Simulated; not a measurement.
# The first electron to leave Rf³³⁺

Rf³³⁺ stands in [Xe] 4f14 5d(3/2: 3, 5/2: 0). From which sub-shell is an electron easiest to take? Each removal is a run of its own. The parent's configuration is the lowest that an earlier search found at this level.

Program: a radial shooting solver on a logarithmic mesh, Libxc functionals. Level of theory: Dirac Kohn-Sham, BLYP, spin-unpolarised, spherical densities, finite nucleus. These are calculated values, not measurements, unless marked.

3 further runs of the same task are left out: 3 set aside as unsound or not needed.

### 1 The atom as given

| Item | Value |
| --- | --- |
| element | rutherfordium (Z = 104) |
| charge | +33 |
| electrons | 71 |
| configuration | [Xe] 4f14 5d(3/2: 3, 5/2: 0) |
| nuclear rms radius | 5.9532 fm |

In the logs a row gives level, spin channel, occupation and eigenvalue; Etot, Ekin, Encl (electron-nucleus), Eh (Hartree) and Exc are energies, all in hartree; err is the last residual, it the number of iterations.

A shell typed twice in an input gives the lower j, then the higher j.

### 2 The parent, Rf³³⁺

The parent was computed earlier with the same settings: E = -38231.966310 hartree. Its outer levels (eV):

```tsv
level	occupation	energy (eV)
4d5/2	6	-2092.5
4f5/2	6	-1673.7
4f7/2	8	-1649.3
5s1/2	2	-1437.8
5p1/2	2	-1347.2
5p3/2	4	-1195.5
5d3/2	3	-1056.5
5d5/2	0	-1030.3
```

### 3 Remove 5d3/2: [Xe] 4f14 5d(3/2: 2, 5/2: 0)

Input:

```text
Z 104
configuration [Xe] 4f14 5d2 5d0
relativity Dirac
functional b88,lyp
spin unpolarised
j_filling energy
nucleus finite rms 5.9532 fm
c 137.035999084
```

Output:

```text
1s1/2   1   2.0000       -5814.08495569
2s1/2   1   2.0000       -1172.47953492
2p1/2   1   2.0000       -1139.12505377
2p3/2   1   4.0000        -874.75550558
3s1/2   1   2.0000        -335.80366518
3p1/2   1   2.0000        -320.02044634
3p3/2   1   4.0000        -257.02685762
3d3/2   1   4.0000        -232.32399100
3d5/2   1   6.0000        -220.60584848
4s1/2   1   2.0000        -118.65192167
4p1/2   1   2.0000        -111.16302581
4p3/2   1   4.0000         -93.46585798
4d3/2   1   4.0000         -81.72048343
4d5/2   1   6.0000         -78.62131998
4f5/2   1   6.0000         -63.23929788
4f7/2   1   8.0000         -62.33937837
5s1/2   1   2.0000         -54.37113824
5p1/2   1   2.0000         -51.03325560
5p3/2   1   4.0000         -45.38674356
5d3/2   1   2.0000         -40.25806624
5d5/2   1   0.0000         -39.27607662
Etot -38192.425891780884
Ekin 50836.890960154
Encl -99504.84059965429
Eh 11038.031995978645
Exc -562.5082482592431
err 1.3430244685823294e-08
it 14
```

E − E(parent) = 1075.9 eV.

### 4 Remove 5p3/2: [Kr] 4d10 4f14 5s2 5p(1/2: 2, 3/2: 3) 5d(3/2: 3, 5/2: 0)

Input: that of step 3 with these lines changed.

```diff
@@ -1,3 +1,3 @@
 Z 104
-configuration [Xe] 4f14 5d2 5d0
+configuration [Kr] 4d10 4f14 5s2 5p2 5p3 5d3 5d0
 relativity Dirac
```

Output:

```text
1s1/2   1   2.0000       -5814.19246616
2s1/2   1   2.0000       -1172.50750444
2p1/2   1   2.0000       -1139.16775423
2p3/2   1   4.0000        -874.78184530
3s1/2   1   2.0000        -335.83176894
3p1/2   1   2.0000        -320.04921334
3p3/2   1   4.0000        -257.05624995
3d3/2   1   4.0000        -232.34659446
3d5/2   1   6.0000        -220.62919920
4s1/2   1   2.0000        -118.68609846
4p1/2   1   2.0000        -111.19743762
4p3/2   1   4.0000         -93.50021862
4d3/2   1   4.0000         -81.75347192
4d5/2   1   6.0000         -78.65428606
4f5/2   1   6.0000         -63.27272986
4f7/2   1   8.0000         -62.37288376
5s1/2   1   2.0000         -54.39605888
5p1/2   1   2.0000         -51.05788894
5p3/2   1   3.0000         -45.40783479
5d3/2   1   3.0000         -40.27798754
5d5/2   1   0.0000         -39.29522110
Etot -38187.296627891454
Ekin 50831.16166769197
Encl -99491.84887961153
Eh 11035.776675844545
Exc -562.386091816446
err 1.343089447365889e-08
it 14
```

E − E(parent) = 1215.5 eV.

### 5 Remove 5p1/2: [Kr] 4d10 4f14 5s2 5p(1/2: 1, 3/2: 4) 5d(3/2: 3, 5/2: 0)

Input:

```text
Z 104
configuration [Kr] 4d10 4f14 5s2 5p1 5p4 5d3 5d0
relativity Dirac
functional b88,lyp
spin unpolarised
j_filling energy
nucleus finite rms 5.9532 fm
c 137.035999084
```

Output:

```text
1s1/2   1   2.0000       -5814.47603194
2s1/2   1   2.0000       -1172.70983836
2p1/2   1   2.0000       -1139.37778170
2p3/2   1   4.0000        -874.97776911
3s1/2   1   2.0000        -336.00672557
3p1/2   1   2.0000        -320.22638268
3p3/2   1   4.0000        -257.22755454
3d3/2   1   4.0000        -232.51982576
3d5/2   1   6.0000        -220.80110028
4s1/2   1   2.0000        -118.83833110
4p1/2   1   2.0000        -111.35010584
4p3/2   1   4.0000         -93.64602070
4d3/2   1   4.0000         -81.89950479
4d5/2   1   6.0000         -78.79823365
4f5/2   1   6.0000         -63.41892605
4f7/2   1   8.0000         -62.51818319
5s1/2   1   2.0000         -54.48600624
5p1/2   1   1.0000         -51.14625952
5p3/2   1   4.0000         -45.48226698
5d3/2   1   3.0000         -40.34890242
5d5/2   1   0.0000         -39.36306908
Etot -38181.639599883245
Ekin 50807.68728986265
Encl -99452.16734696645
Eh 11024.913741703484
Exc -562.0732844829345
err 1.3685921183911822e-08
it 14
```

E − E(parent) = 1369.5 eV.

### 6 Remove 5s1/2: [Kr] 4d10 4f14 5s1 5p6 5d(3/2: 3, 5/2: 0)

Input:

```text
Z 104
configuration [Kr] 4d10 4f14 5s1 5p6 5d3 5d0
relativity Dirac
functional b88,lyp
spin unpolarised
j_filling energy
nucleus finite rms 5.9532 fm
c 137.035999084
```

Output:

```text
1s1/2   1   2.0000       -5814.43268820
2s1/2   1   2.0000       -1172.70117008
2p1/2   1   2.0000       -1139.36000646
2p3/2   1   4.0000        -874.96959339
3s1/2   1   2.0000        -336.01655554
3p1/2   1   2.0000        -320.23434210
3p3/2   1   4.0000        -257.23846335
3d3/2   1   4.0000        -232.53029945
3d5/2   1   6.0000        -220.81243918
4s1/2   1   2.0000        -118.85479064
4p1/2   1   2.0000        -111.36622893
4p3/2   1   4.0000         -93.66223067
4d3/2   1   4.0000         -81.91597273
4d5/2   1   6.0000         -78.81468451
4f5/2   1   6.0000         -63.43620237
4f7/2   1   8.0000         -62.53545989
5s1/2   1   1.0000         -54.49637673
5p1/2   1   2.0000         -51.15636222
5p3/2   1   4.0000         -45.49080209
5d3/2   1   3.0000         -40.35715828
5d5/2   1   0.0000         -39.37101283
Etot -38178.299719259936
Ekin 50802.74298074949
Encl -99443.27026724943
Eh 11024.264370381246
Exc -562.0368031412404
err 1.3699629058582806e-08
it 14
```

E − E(parent) = 1460.3 eV.

### 7 All runs together

```tsv
case	final configuration	Δ-SCF (eV)	−ε of the level emptied (eV)
remove 5d3/2	[Xe] 4f14 5d(3/2: 2, 5/2: 0)	1075.9	1056.5
remove 5p3/2	[Kr] 4d10 4f14 5s2 5p(1/2: 2, 3/2: 3) 5d(3/2: 3, 5/2: 0)	1215.5	1195.5
remove 5p1/2	[Kr] 4d10 4f14 5s2 5p(1/2: 1, 3/2: 4) 5d(3/2: 3, 5/2: 0)	1369.5	1347.2
remove 5s1/2	[Kr] 4d10 4f14 5s1 5p6 5d(3/2: 3, 5/2: 0)	1460.3	1437.8
```

The 5d3/2 electron leaves first, at 1075.9 eV; the next cheapest, 5p3/2, costs 1215.5 eV. 5d3/2 is also the highest occupied level of the parent. NIST lists 1073 eV (theoretical), between the same two configurations. Spin polarisation and multiplet splitting are left out, so open shells lie too high by an amount that depends on their filling.

Cost: 5 timed runs behind this took 0.19 s of wall time each, on one thread (processor not recorded).
